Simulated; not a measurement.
# Y5Ge3: one candidate structure

Aim: relax Y5Ge3 from this start, structure listed in a database for this formula (P6_3/mcm, No. 193), and see where it ends.

Program: an electronic-structure code. Level of theory: DFT PBE, scalar-relativistic, plane waves, PAW. These are calculated values, not measurements.

### Step 1. The starting structure

It takes space group P6_3/mcm (No. 193, hexagonal). The conventional cell has a = 8.493 Å, b = 8.493 Å, c = 6.445 Å, α = 90.00°, β = 90.00°, γ = 120.00°. Y (site symmetry m2m) has 3 Ge at 2.92 to 3.09 Å as nearest neighbours. Y (site symmetry 32) has 6 Ge at 3.07 Å and 2 Y at 3.22 Å as nearest neighbours. Around Ge (site symmetry m2m) lie 7 Y at 2.92 to 3.09 Å.

Coordinates:

```xyz
16
Lattice="8.4932 0.0000 0.0000 -4.2466 7.3553 0.0000 0.0000 0.0000 6.4454" Properties=species:S:1:pos:R:3 pbc="T T T"
Y    -3.2148    5.5682    4.8341
Y    -1.0318    1.7871    1.6114
Y     3.2148    5.5682    1.6114
Y     6.4296    0.0000    4.8341
Y     1.0318    1.7871    4.8341
Y     2.0636    0.0000    1.6114
Y     0.0000    4.9036    3.2227
Y     4.2466    2.4518    0.0000
Y     4.2466    2.4518    3.2227
Y     0.0000    4.9036    0.0000
Ge    3.3411    0.0000    4.8341
Ge    1.6705    2.8934    1.6114
Ge   -2.5761    4.4619    1.6114
Ge   -1.6705    2.8934    4.8341
Ge    2.5761    4.4619    4.8341
Ge    5.1521    0.0000    1.6114
```

### Step 2. A first look at the start

input.yaml

```yaml
crystal:
  lattice:
    - [8.493201558, 0.0, 0.0]
    - [-4.246600779, 7.3553283087, 0.0]
    - [0.0, 0.0, 6.44542277]
  atoms:
    - { symbol: "Y", position: [0.0, 0.75703064, 0.75] }
    - { symbol: "Y", position: [0.0, 0.24296936, 0.25] }
    - { symbol: "Y", position: [0.75703064, 0.75703064, 0.25] }
    - { symbol: "Y", position: [0.75703064, 0.0, 0.75] }
    - { symbol: "Y", position: [0.24296936, 0.24296936, 0.75] }
    - { symbol: "Y", position: [0.24296936, 0.0, 0.25] }
    - { symbol: "Y", position: [0.33333333, 0.66666667, 0.5] }
    - { symbol: "Y", position: [0.66666667, 0.33333333, 0.0] }
    - { symbol: "Y", position: [0.66666667, 0.33333333, 0.5] }
    - { symbol: "Y", position: [0.33333333, 0.66666667, 0.0] }
    - { symbol: Ge, position: [0.39338083, 0.0, 0.75] }
    - { symbol: Ge, position: [0.39338083, 0.39338083, 0.25] }
    - { symbol: Ge, position: [0.0, 0.60661917, 0.25] }
    - { symbol: Ge, position: [0.0, 0.39338083, 0.75] }
    - { symbol: Ge, position: [0.60661917, 0.60661917, 0.75] }
    - { symbol: Ge, position: [0.60661917, 0.0, 0.25] }
basis:
  ecutwfc: 420
kpoints:
  mp_grid: { grid: [3, 3, 4] }
hamiltonian:
  xc: pbe
scf:
  occupations: { method: gaussian, width: 0.1 }
  lower_state_search: "off"
output:
  forces: true
  stress: true
  eigenvalues: true
```

On the command line:

```console
$ dft run input.yaml --threads 1 --pin off --max-ram 2560MiB --backend cpu --events-out ev --progress --plain --runs-dir out
```

The program printed, shortened:

```text
[...]
SCF converged after 7 iterations
Free energy (F): -64270.099830 eV
[...]
E sigma→0 (E₀):  -64270.084280 eV
Entropy (-TS):   -0.031099 eV (-1.944 meV/atom)
Fermi energy:    10.750736 eV
[...]
--- Forces (eV/Å), atoms counted from 1 ---
  atom   1  Y     -0.01706125     0.02955096     0.00000000
  atom   2  Y      0.01706125    -0.02955096     0.00000000
  atom   3  Y      0.01706125     0.02955096     0.00000000
  atom   4  Y      0.03412251     0.00000000     0.00000000
  atom   5  Y     -0.01706125    -0.02955096     0.00000000
  atom   6  Y     -0.03412251     0.00000000     0.00000000
  atom   7  Y     -0.00000000    -0.00000000     0.00000000
  atom   8  Y      0.00000000     0.00000000     0.00000000
[...]
--- Stress (GPa, compression-positive) ---
        0.620938       0.000000       0.000000
        0.000000       0.620938       0.000000
        0.000000       0.000000      -0.054655
  P = ⅓ Tr σ = 0.3957 GPa (3.957 kbar)
--- Band table (eV; the first three rows and the last of 9) ---
[...]
```

Run time: 33 s. Hardware: 1 thread of Arm Neoverse V1, shared host; peak memory 0.8 GiB.

The probe gives pressure 0.4 GPa, largest force 0.03 eV/Å, gap on this mesh none (metal). By this gap the next run takes a mesh of 6×6×6.

### Step 3. Relaxing cell and atoms

input.yaml, as its differences from that of step 2:

```diff
@@ -25,3 +25,3 @@
 kpoints:
-  mp_grid: { grid: [3, 3, 4] }
+  mp_grid: { grid: [6, 6, 6] }
 hamiltonian:
@@ -30,3 +30,2 @@
   occupations: { method: gaussian, width: 0.1 }
-  lower_state_search: "off"
 output:
@@ -35 +34,6 @@
   eigenvalues: true
+relax:
+  adjacent_minimum: "off"
+  f_tol: 0.01
+  max_steps: 80
+  cell: { stress_tol: 0.05 }
```

On the command line:

```console
$ dft run input.yaml --threads 1 --pin off --max-ram 2560MiB --backend cpu --events-out ev --progress --plain --runs-dir out
```

The program printed:

```text
Warning: RAYON_NUM_THREADS=1 ignored (pool sized by the plan → 1); use --threads N
Engine: dft, aarch64-unknown-linux-gnu
Pseudopotentials: kind: paw
Pseudopotential: Y, paw, valence charge 11, recommended cutoff 420 eV (normal), Y.paw
Pseudopotential: Ge, paw, valence charge 14, recommended cutoff 420 eV (normal), Ge.paw
Functional definition: PBE
  parameter kappa = 0.804
  parameter beta = 0.06672455060314922
  exchange = pbe_x(kappa = kappa, mu = beta*pi^2/3)
  correlation = pbe_c(beta = beta)
Crystal: 16 atoms, lattice volume = 402.647 Å³
Basis set: ecut = 420 eV, 7887 PW (Γ), exchange–correlation on 120×120×90 points (8 copies of the dense FFT grid, shifted against one another)
Bands: 117, of which v1, the nominal top of the filled ones, is band 97 counted from 1 (96 counted from 0)
Symmetry: 24 space group operations
Space group: P63/mcm (ITA 193), of the structure as read, at distance tolerance 7.4e-5 Å
k-points: 28 of 216
Non-local potential: Y, projectors of the file, l = 0: 3, l = 1: 2, l = 2: 2, l = 3: 1
Non-local potential: Ge, projectors of the file, l = 0: 2, l = 1: 2, l = 2: 3, l = 3: 1
PAW form: soft (Blöchl's): semilocal exchange-correlation on the pseudo side does not see the compensation charge
PAW one-centre angular grid: Y, 590 points (default); XC on 64 Gauss nodes
PAW one-centre angular grid: Ge, 590 points (default); XC on 64 Gauss nodes
Initial density: superposition of atomic densities (neutral atoms: chi_scale 0, normalization atom), corrected by the library's trained network
Initial wavefunctions: pseudopotential atomic-orbital guess
Functional: x = pbe(κ = 0.804, μ = 0.2195149727645171), c = pbe(β = 0.06672455060314922)
SCF iter   1: F=—  HF=-64270.090065 eV  |F-HF|=—  |Δ(HF+E_count)|=         —  Δρ=2.22e-3  dr2=2.60e-2  ethr=1.77e-3  ⟨swp⟩=6.2  Hψ=13304  notcnv=0
preconditioner: auto → Kerker (q_TF=auto, 2.416 Å⁻¹)  [metal: Δε(μ)=0.004 eV  Ē_g=18.527 eV  σ=0.100 eV  W_gap=0.03  n_scr=82 (ndim 8)  ℏωp=24.4 eV  f_vac=0.000  D(μ)=9.04/eV (n_scr^D=58)]
SCF iter   2: F=—  HF=-64270.089258 eV  |F-HF|=—  |Δ(HF+E_count)|=   8.07e-4  Δρ=1.46e-3  dr2=1.39e-2  ethr=1.34e-5  ⟨swp⟩=2.0  Hψ=3934  notcnv=0
SCF iter   3: F=—  HF=-64270.087965 eV  |F-HF|=—  |Δ(HF+E_count)|=   1.29e-3  Δρ=2.49e-4  dr2=5.78e-4  ethr=7.18e-6  ⟨swp⟩=2.0  Hψ=3600  notcnv=0
SCF iter   4: F=—  HF=-64270.087879 eV  |F-HF|=—  |Δ(HF+E_count)|=   8.55e-5  Δρ=1.29e-4  dr2=1.41e-4  ethr=2.98e-7  ⟨swp⟩=2.0  Hψ=5443  notcnv=0
SCF iter   5: F=—  HF=-64270.087808 eV  |F-HF|=—  |Δ(HF+E_count)|=   7.19e-5  Δρ=4.64e-5  dr2=3.25e-5  ethr=7.25e-8  ⟨swp⟩=2.0  Hψ=5430  notcnv=0
SCF iter   6: F=—  HF=-64270.087238 eV  |F-HF|=—  |Δ(HF+E_count)|=   5.69e-4  Δρ=1.81e-5  dr2=1.62e-6  ethr=1.67e-8  ⟨swp⟩=2.0  Hψ=3625  notcnv=0
SCF iter   7: F=-64270.087239 eV  HF=-64270.087239 eV  |F-HF|=7.66e-9  |Δ(HF+E_count)|=   1.38e-7  Δρ=3.90e-6  dr2=7.75e-8  ethr=5.15e-11  ⟨swp⟩=8.4  Hψ=13055  notcnv=0
SCF 1 converged in 7 iterations: F = -64270.087239 eV  dr2 = 7.75e-8
relax step   1: F+E_penalty+E_count = -64270.08723850 eV  Δ(F+E_penalty+E_count) = +0.000e0 eV  max|allowed force component| = 4.304e-2 eV/Å  Δτ_max = 0.0000 Å  P = +0.388 GPa  Ω = 402.647 Å³  (7 SCF iters, dr2 threshold 1.00e-7 eV, accepted)
[... 13 lines left out ...]
relax step   2: F+E_penalty+E_count = -64270.08778927 eV  Δ(F+E_penalty+E_count) = -5.508e-4 eV  max|allowed force component| = 5.484e-2 eV/Å  Δτ_max = 0.0108 Å  P = -0.321 GPa  Ω = 405.686 Å³  energy of the carried Pulay correction = -2.121e-4 eV  (6 SCF iters, dr2 threshold 9.34e-7 eV, accepted)
[... 10 lines left out ...]
relax step   3: F+E_penalty+E_count = -64270.09270581 eV  Δ(F+E_penalty+E_count) = -4.917e-3 eV  max|allowed force component| = 3.606e-3 eV/Å  Δτ_max = 0.0074 Å  P = -0.022 GPa  Ω = 404.448 Å³  energy of the carried Pulay correction = -1.259e-4 eV  (6 SCF iters, dr2 threshold 6.47e-7 eV, accepted)
[... 10 lines left out ...]
relax step   4: F+E_penalty+E_count = -64270.09283047 eV  Δ(F+E_penalty+E_count) = -1.247e-4 eV  max|allowed force component| = 3.720e-3 eV/Å  Δτ_max = 0.0000 Å  P = -0.022 GPa  Ω = 404.448 Å³  stress off target by 2.26e-2 GPa  SCF on the basis re-selected at this cell (its energy is not comparable with the rows above)  (6 SCF iters)
basis re-selected at this cell: Δ(F+E_penalty+E_count) = -1.247e-4 eV, ΔP = +0.000 GPa vs the last step (what re-selecting the basis moved, of the pressure what is left beyond the Pulay correction that the steps carried, after the strain that the cell walked since its last selection, with what the two solves' SCF thresholds leave and, on support functions, any second-order correction that the steps lacked; it is no measure of the basis error at this ecutwfc). This SCF's stress stands 2.26e-2 GPa from its target on what of the cell is left free (relax.cell.stress_tol is 5.00e-2 GPa) and its largest allowed force component is 3.72e-3 eV/Å (relax.f_tol is 1.00e-2 eV/Å): within both
SCF converged after 6 iterations
Free energy (F): -64270.092830 eV
Harris-Foulkes:  -64270.092830 eV  (|F-HF|=3.64e-11)
Internal energy: -64270.047403 eV  (E = F + TS)
E sigma→0 (E₀):  -64270.070117 eV
Entropy (-TS):   -0.045428 eV (-2.839 meV/atom)
Fermi energy:    10.680670 eV
--- Per-component energies (eV) ---
  E_band       = -1723.971320
  E_kinetic    = 3725.327473
  E_local      = -20311.880964  (includes V_loc(G=0)·N_el)
  E_nonlocal   = 3004.437382
  E_hartree    = 8327.508573
  E_xc         = -2193.703510
  E_vxc        = -2387.843540  (∫ρ·V_xc dr)
  E_paw        = -40371.700523  (= ΣΔE_a)
  E_vpaw       = -2409.030287  (= ΣTr[D̂ρ^β])
  E_aug_tail   = 0.001887  (compensation charges beyond the density's cutoff)
  E_ewald      = -16450.037721
  E_smearing   = -0.045428  (= −TS)
  E_closure    = -0.000000  (closes the sum)
  Σ components = -64270.092830   (vs F -64270.092830, Δ=0.00e0)
--- Forces (eV/Å), atoms counted from 1 ---
  atom   1  Y     -0.00185980     0.00322127     0.00000000
  atom   2  Y      0.00185980    -0.00322127     0.00000000
  atom   3  Y      0.00185980     0.00322127    -0.00000000
  atom   4  Y      0.00371960    -0.00000000     0.00000000
  atom   5  Y     -0.00185980    -0.00322127     0.00000000
  atom   6  Y     -0.00371960     0.00000000     0.00000000
  atom   7  Y     -0.00000000    -0.00000000     0.00000000
  atom   8  Y     -0.00000000     0.00000000     0.00000000
  atom   9  Y     -0.00000000     0.00000000    -0.00000000
  atom  10  Y      0.00000000    -0.00000000    -0.00000000
  atom  11  Ge     0.00024352    -0.00000000     0.00000000
  atom  12  Ge     0.00012176     0.00021090     0.00000000
  atom  13  Ge     0.00012176    -0.00021090    -0.00000000
  atom  14  Ge    -0.00012176     0.00021090     0.00000000
  atom  15  Ge    -0.00012176    -0.00021090    -0.00000000
  atom  16  Ge    -0.00024352     0.00000000     0.00000000
  max |Σ_I F_I| component: 1.16e-17 eV/Å
--- Stress (GPa, compression-positive) ---
       -0.022576      -0.000000      -0.000000
        0.000000      -0.022576      -0.000000
       -0.000000      -0.000000      -0.021236
  P = ⅓ Tr σ = -0.0221 GPa (-0.221 kbar)
--- Band table (eV; the first three rows and the last of 28) ---
  k-point 0: bands = ["-31.9642", "-31.9374", "-31.9349", "-31.9349", "-31.9256", "-31.9256", "-31.9089", "-31.9016", "-31.8296", "-31.8293", "-12.9811", "-12.9811", "-12.9800", "-12.9800", "-12.9790", "-12.9790", "-12.9746", "-12.9683", "-12.9653", "-12.9650", "-12.9650", "-12.9621", "-12.9608", "-12.9582", "-12.9571", "-12.9571", "-12.9557", "-12.9527", "-12.9527", "-12.9498", "-12.9498", "-12.9498", "-12.9441", "-12.9413", "-12.9413", "-12.9365", "-12.9365", "-12.9317", "-12.9317", "-12.9264", "-12.3676", "-12.3526", "-12.1255", "-12.1255", "-12.0767", "-12.0724", "-12.0286", "-12.0286", "-12.0125", "-12.0125", "-12.0019", "-11.9466", "-11.9466", "-11.9434", "-11.9434", "-11.9068", "-11.8935", "-11.8935", "-11.8642", "-11.8186", "-11.8091", "-11.8091", "-11.7990", "-11.7990", "-11.7932", "-11.7932", "-11.7895", "-11.7895", "-11.5569", "-11.5518", "1.5663", "2.6847", "2.6847", "3.1566", "3.1566", "3.1708", "6.7756", "7.3262", "7.6564", "7.6564", "8.1061", "8.1158", "8.1158", "8.4597", "8.4597", "9.1006", "9.1006", "9.5354", "9.5848", "9.5848", "9.6444", "9.6794", "9.8501", "9.8501", "10.2611", "10.3178", "10.4412", "10.4412", "10.4435", "11.0595", "11.0595", "11.2402", "11.3931", "11.7362", "11.8414", "11.8414", "12.2479", "12.2479", "12.3573", "12.5308", "12.5308", "13.2869", "13.2869", "13.9226", "13.9226", "14.0795", "14.0795"]
[... 3 lines left out ...]
--- Relaxed structure (3 steps of the walk, 3 accepted, 1 SCFs on fresh bases) ---
  F+E_penalty+E_count = -64270.09283047 eV   max|allowed force component| = 3.720e-3 eV/Å   (the final SCF, on the basis selected at the relaxed cell)
  cell:  # Å, volume = 404.4477 Å³
    - [8.519245101497576, 0.0, 0.0]
    - [-4.259622550748788, 7.37788267896304, 0.0]
    - [0.0, 0.0, 6.434717545649933]
  atoms:
    - { symbol: Y, position: [0.0, 0.757436690099056, 0.75] }
    - { symbol: Y, position: [0.0, 0.24256330990094388, 0.25] }
    - { symbol: Y, position: [0.757436690099056, 0.757436690099056, 0.25] }
    - { symbol: Y, position: [0.757436690099056, 4.4221092260580445e-20, 0.75] }
    - { symbol: Y, position: [0.24256330990094388, 0.24256330990094388, 0.75] }
    - { symbol: Y, position: [0.24256330990094388, 4.4221092260580445e-20, 0.25] }
    - { symbol: Y, position: [0.33333333333333326, 0.6666666666666665, 0.5] }
    - { symbol: Y, position: [0.6666666666666666, 0.33333333333333326, 1.5242125129050716e-36] }
    - { symbol: Y, position: [0.6666666666666666, 0.33333333333333326, 0.5] }
    - { symbol: Y, position: [0.33333333333333326, 0.6666666666666665, -5.062470715412098e-37] }
    - { symbol: Ge, position: [0.39386751709251966, 4.4221092260580445e-20, 0.75] }
    - { symbol: Ge, position: [0.3938675170925197, 0.39386751709251977, 0.25] }
    - { symbol: Ge, position: [5.551115123125783e-17, 0.6061324829074802, 0.25] }
    - { symbol: Ge, position: [5.551115123125783e-17, 0.39386751709251977, 0.75] }
    - { symbol: Ge, position: [0.6061324829074801, 0.6061324829074802, 0.75] }
    - { symbol: Ge, position: [0.6061324829074801, 4.4221092260580445e-20, 0.25] }
```

It took 7.5 min on 1 thread of Arm Neoverse V1, shared host; peak memory 1.2 GiB.

Step by step:

```csv
step,energy from step 1 (eV/cell),largest force component (eV/Å),pressure (GPa),volume (Å³)
1,0.0000,0.0430,0.39,402.65
2,-0.0005,0.0548,-0.32,405.69
3,-0.0055,0.0036,-0.02,404.45
4,-0.0056,0.0037,-0.02,404.45
```

Step 1 is the start. Step 4 repeats the geometry before it on a plane-wave basis chosen anew for that cell, so its energy need not be comparable with the rows above.

|  | before | after | change |
| --- | --- | --- | --- |
| a (Å) | 8.493 | 8.519 | +0.3 % |
| b (Å) | 8.493 | 8.519 | +0.3 % |
| c (Å) | 6.445 | 6.435 | -0.2 % |
| volume (Å³/atom) | 25.17 | 25.28 | +0.4 % |
| shortest distance (Å) | 2.920 | 2.932 | +0.4 % |
| space group (0.01 Å) | P6_3/mcm | P6_3/mcm | same |

The run keeps the 24 symmetry operations of the start, so it could not have lowered the symmetry.

### Step 4. Results

Formation energies count from the elements, computed with the same settings in runs not shown here.

| quantity | value |
| --- | --- |
| cell | a = 8.519 Å, b = 8.519 Å, c = 6.435 Å, α = 90.00°, β = 90.00°, γ = 120.00° |
| space group | P6_3/mcm (No. 193) |
| volume | 25.28 Å³/atom |
| gap on the mesh | none (metal) |
| formation energy from the elements | -0.843 eV/atom |

**Reading.** The space group stayed P6_3/mcm, and from the first guess the volume went from 25.17 to 25.28 Å³/atom. With -0.84 eV/atom it lies under the elements, which doesn't yet make it stable against other compounds of them.
